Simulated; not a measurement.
# H₄HfO₃Se: one molecule under many settings, part 2 of 2

Gaussian basis; the settings change from run to run. The steps go on from the part before.

## Step 9: B97/x2c-TZVPPall

This run has charge -1, multiplicity 2, high accuracy.

Input file in.yaml:

```yaml
crystal:
  periodic: [false, false, false]
  atoms:
    - {symbol: O, position_ang: [-0.230372, 1.005599, -1.568721]}
    - {symbol: Hf, position_ang: [0.154655, -0.041197, -0.008761]}
    - {symbol: O, position_ang: [2.022944, -0.414649, 0.183303]}
    - {symbol: O, position_ang: [-0.885617, -1.652895, -0.071190]}
    - {symbol: Se, position_ang: [-0.453218, 1.320780, 2.141869]}
    - {symbol: H, position_ang: [-0.606799, 1.278882, -2.398500]}
    - {symbol: H, position_ang: [2.951951, -0.448378, -0.021264]}
    - {symbol: H, position_ang: [-1.128282, -2.556976, 0.099344]}
    - {symbol: H, position_ang: [-1.825253, 1.508845, 1.643931]}
basis:
  gaussian: {orbitals: x2c-TZVPPall}
total_charge: -1
magnetization: {spin_polarized: true, initial_magnetization: 1}
hamiltonian: {xc: {name: B97}}
accuracy: high
output: {forces: true}
```

Launch:

```
$ dft run in.yaml --threads 4 --pin off --events-out ev --progress --plain --max-ram 11315MiB
```

The program printed:

```text
Functional definition: B97
  name "B97"
  cite "Becke, J. Chem. Phys. 107, 8554 (1997) doi:10.1063/1.475007"
  parameter cx = 0.1943
  parameter cx0 = 0.8094
  parameter cx1 = 0.5073
  parameter cx2 = 0.7481
  parameter css0 = 0.1737
  parameter css1 = 2.3487
  parameter css2 = -2.4868
  parameter cos0 = 0.9454
  parameter cos1 = 0.7471
  parameter cos2 = -4.5961
  exchange = spin_sum(e_x_unif_s*poly(b97_u_x, cx0, cx1, cx2)) + cx*exact_x
  correlation = spin_sum(e_c_pw_same_spin*poly(b97_u_same, css0, css1, css2))
      + integral(e_c_pw_opposite_spin*poly(b97_u_opposite, cos0, cos1, cos2))
4785 factors; integrals over basis functions are off by at most 7.0e-8 eV
mean field evaluation 1: about -482686.0373 eV, gradient 5.4e1 eV
mean field evaluation 2: about -482643.0457 eV, gradient 1.3e2 eV
mean field evaluation 4: about -482694.9075 eV, gradient 5.8e0 eV
mean field evaluation 8: about -482695.1282 eV, gradient 8.6e-1 eV
mean field evaluation 16: about -482695.1336 eV, gradient 2.0e-2 eV
mean field evaluation 32: about -482695.1336 eV, gradient 6.3e-5 eV
mean field evaluation 64: about -482695.1229 eV, gradient 1.1e0 eV
mean field evaluation 96: about -482694.7815 eV, gradient 1.2e0 eV
mean field -482695.13360526 eV, -17738.7189774805 hartree, gradient 5.7e-8 eV, S^2 0.750280; 10 other end points of the search recorded, 0 dependent functions left out
the calculation of the forces begins
reference -482695.13361105 eV, -17738.7189776933 hartree; 68, 67 occupied and 226, 227 virtual orbitals, 4785 factors
Total energy: -482695.13361105 eV, -17738.7189776933 hartree
Relativity: scalar
Atom 0 at    -0.230372     1.005599    -1.568721 Å, force     0.081214     0.150204     0.487846 eV/Å
Atom 1 at     0.154655    -0.041197    -0.008761 Å, force     0.376691    -0.486325    -0.872850 eV/Å
Atom 2 at     2.022944    -0.414649     0.183303 Å, force    -0.475145     0.126547     0.403585 eV/Å
Atom 3 at    -0.885617    -1.652895    -0.071190 Å, force    -0.132979     0.338952     0.146003 eV/Å
Atom 4 at    -0.453218     1.320780     2.141869 Å, force     0.173401     0.174944     0.429739 eV/Å
Atom 5 at    -0.606799     1.278882    -2.398500 Å, force    -0.076193    -0.068386    -0.245414 eV/Å
Atom 6 at     2.951951    -0.448378    -0.021264 Å, force     0.256087    -0.033468    -0.235388 eV/Å
Atom 7 at    -1.128282    -2.556976     0.099344 Å, force     0.067985    -0.232530    -0.006790 eV/Å
Atom 8 at    -1.825253     1.508845     1.643931 Å, force    -0.271062     0.030062    -0.106731 eV/Å
Dipole moment:    -0.313993     0.260339     0.499644 e Å
```

Wall time 8 min (4 threads of Arm Neoverse V2, shared host); peak memory 4.4 GiB.

Largest force 1.068 eV/Å, ⟨S²⟩ 0.750.

## Step 10: CAM-B3LYP/def2-mTZVP

Options: unrestricted orbitals, a grid of angular degree 11, a point charge of 0.50 e beside it.

in.yaml, as its differences from that of step 9:

```diff
@@ -13,7 +13,4 @@
 basis:
-  gaussian: {orbitals: x2c-TZVPPall}
-total_charge: -1
-magnetization: {spin_polarized: true, initial_magnetization: 1}
-hamiltonian: {xc: {name: B97}}
-accuracy: high
-output: {forces: true}
+  gaussian: {orbitals: def2-mTZVP, final_grid: {core_spheres: 5, valence_spheres: 4, degree: 11}, point_charges: [{charge: 0.50, position_ang: [6.434, -0.240, -0.864]}]}
+magnetization: {spin_polarized: true, initial_magnetization: 0}
+hamiltonian: {xc: {name: CAM-B3LYP}}
```

Same command.

The program printed:

```text
Functional definition: CAM-B3LYP
  name "CAM-B3LYP"
  cite "Yanai, Tew & Handy, Chem. Phys. Lett. 393, 51 (2004) doi:10.1016/j.cplett.2004.06.011"
  cite "Iikura, Tsuneda, Yanai & Hirao, J. Chem. Phys. 115, 3540 (2001) doi:10.1063/1.1383587"
  cite "Becke, Phys. Rev. A 38, 3098 (1988) doi:10.1103/PhysRevA.38.3098"
  cite "Lee, Yang & Parr, Phys. Rev. B 37, 785 (1988) doi:10.1103/PhysRevB.37.785"
  cite "Vosko, Wilk & Nusair, Can. J. Phys. 58, 1200 (1980) doi:10.1139/p80-159"
  parameter alpha = 0.19
  parameter beta = 0.46
  parameter omega = 0.33/bohr
  parameter ac = 0.81
  # Exact exchange under (alpha + beta erf(omega r))/r, Becke's under what is left of 1/r.
  exchange = (1 - alpha - beta)*b88_x + beta*b88_x_sr(omega) + alpha*exact_x + beta*exact_x_lr(omega)
  correlation = (1 - ac)*vwn5_c + ac*lyp_c
1385 factors; their error is unknown
452 factors; integrals over basis functions are off by at most 1.5e-5 eV
mean field evaluation 1: about -72855.7023 eV, gradient 7.0e1 eV
mean field evaluation 2: about -72826.7700 eV, gradient 1.1e2 eV
mean field evaluation 4: about -72871.1242 eV, gradient 2.7e0 eV
mean field evaluation 8: about -72871.3863 eV, gradient 5.1e-1 eV
mean field evaluation 16: about -72871.3871 eV, gradient 2.3e-4 eV
mean field -72871.38707464 eV, -2677.9740809927 hartree, gradient 1.8e-5 eV, S^2 0.000000; 0 other end points of the search recorded, 0 dependent functions left out
reference -72871.38718071 eV, -2677.9740848907 hartree; 37, 37 occupied and 119, 119 virtual orbitals, 1385 factors
Total energy: -72871.38718071 eV, -2677.9740848907 hartree
```

It took 4.1 s on 4 threads of Arm Neoverse V2, shared host; peak memory 0.73 GiB.

⟨S²⟩ 0.000.

## Step 11: All runs side by side

| level | charge | multiplicity | geometry | functions | energy (eV) | time |
| --- | --- | --- | --- | --- | --- | --- |
| BHLYP/ANO-RCC-VTZP | 0 | 3 | shaken | 293 | -482679.175 | 2.6 min |
| wPBEh/def2-TZVPD | 0 | 1 | shaken | 256 | -72857.684 | 7.5 s |
| MP2/def2-mTZVP | 0 | 1 | shaken | 156 | -72804.892 | 6.5 s |
| r2SCAN50/def2-TZVP | 0 | 1 | relaxed | 205 | -73467.280 | 16 s |
| CAM-B3LYP/def2-mTZVP | -1 | 2 | relaxed | 156 | -72870.671 | 16 s |
| r2SCAN0/def2-TZVPD | 0 | 1 | relaxed, point charge | 256 | -72867.442 | 13 s |
| SVWN5/def2-mTZVPP | 0 | 1 | shaken | 164 | -72730.068 | 1.1 s |
| B97/x2c-TZVPPall | -1 | 2 | relaxed | 294 | -482695.134 | 8 min |
| CAM-B3LYP/def2-mTZVP | 0 | 1 | relaxed, point charge | 156 | -72871.387 | 4.1 s |

## Step 12: Results

This closing draws on all 2 parts.

| quantity | value |
| --- | --- |
| runs | 9 |
| quickest | SVWN5/def2-mTZVPP, 1.1 s |
| slowest | B97/x2c-TZVPPall, 8 min |

In words: The runs differ in state or geometry as well as level, so their energies can't be set against each other. B97/x2c-TZVPPall took 436 times as long as SVWN5/def2-mTZVPP. The jobs differ in tasks and options as well as level.
